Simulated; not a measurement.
# Y2InNi2: one candidate structure, part 3 of 3

Where does Y2InNi2 go from the start given, structure listed in a database for this formula (Cmmm, No. 65)?

DFT PBE, scalar-relativistic, plane waves, PAW. The steps go on from the part before.

## 4. Changing settings: dispersion d3bjatm, occupations.method tetrahedron_uncorrected, width left out

File input.yaml:

```yaml
crystal:
  lattice:
    - [1.9750012002, -7.1259312616, 0.0]
    - [1.9750012002, 7.1259312616, 0.0]
    - [0.0, 0.0, 3.6728769511]
  atoms:
    - { symbol: "Y", position: [0.3619235522, 0.6380764478, 0.5] }
    - { symbol: "Y", position: [0.6380764478, 0.3619235522, 0.5] }
    - { symbol: In, position: [0.0, 0.0, 0.0] }
    - { symbol: Ni, position: [0.800374914, 0.199625086, 0.0] }
    - { symbol: Ni, position: [0.199625086, 0.800374914, 0.0] }
basis:
  ecutwfc: 420
kpoints:
  mp_grid: { grid: [10, 10, 10] }
hamiltonian:
  xc: pbe
  dispersion: d3bjatm
scf:
  occupations: { method: tetrahedron_uncorrected }
output:
  forces: true
  eigenvalues: true
  stress: true
```

Launch:

```bash
$ dft run input.yaml --threads 1 --pin off --max-ram 2560MiB --backend cpu --events-out ev --progress --plain --runs-dir out
```

The log of the run, cut to the lines that bear on the results:

```text
Warning: RAYON_NUM_THREADS=1 ignored (pool sized by the plan → 1); use --threads N
[...]
Pseudopotentials: kind: paw
Pseudopotential: Y, paw, valence charge 11, recommended cutoff 420 eV (normal), Y.paw
Pseudopotential: In, paw, valence charge 13, recommended cutoff 420 eV (normal), In.paw
Pseudopotential: Ni, paw, valence charge 18, recommended cutoff 420 eV (normal), Ni.paw
Functional definition: PBE
[...]
Crystal: 5 atoms, lattice volume = 103.382 Å³
[...]
  atom   2  Y     -0.00000000     0.02053831     0.00000000
  atom   3  In    -0.00000000     0.00000000     0.00000000
  atom   4  Ni    -0.00000000    -0.01203043     0.00000000
  atom   5  Ni     0.00000000     0.01203043     0.00000000
[...]
--- Stress (GPa, compression-positive) ---
       -2.723901      -0.000000      -0.000000
       -0.000000      -2.553814       0.000000
       -0.000000       0.000000      -2.469240
  P = ⅓ Tr σ = -2.5823 GPa (-25.823 kbar)
--- Band table (eV; the first three rows and the last of 186) ---
[...]
```

Wall time 62 s (1 thread of Arm Neoverse V2, shared host); peak memory 0.79 GiB.

```tsv
run	ending	energy change	pressure (GPa)	gap (eV)	force (eV/Å)	cycles	time
step 3	converged	0	0.0	0.00	0.00	-	6.3 min
variant	converged	-350.1 meV/atom (σ→0) (dispersion and other settings together)	-2.6	0.00	0.02	9	62 s
```

Changing the dispersion term and smearing moves the energy by -350.1 meV/atom (σ→0 values), and the pressure goes from 0.0 to -2.6 GPa.

## 5. Results

This closing draws on all 3 parts. Changes of volume or cell count from the first structure of part 1.

Formation energies count from the elements, computed with the same settings in runs not shown here.

| quantity | value |
| --- | --- |
| cell (conventional) | a = 3.950 Å, b = 14.252 Å, c = 3.673 Å, α = 90.00°, β = 90.00°, γ = 90.00° |
| space group | Cmmm (No. 65) |
| volume | 20.68 Å³/atom |
| gap on the mesh | none (metal) |
| formation energy from the elements | -0.539 eV/atom |

The space group stayed Cmmm, and from the first guess the volume went from 20.31 to 20.68 Å³/atom. With -0.54 eV/atom it lies under the elements, which doesn't yet make it stable against other compounds of them. A spin-polarised run here lost its starting moments, which speaks against magnetism, though one start doesn't rule it out.
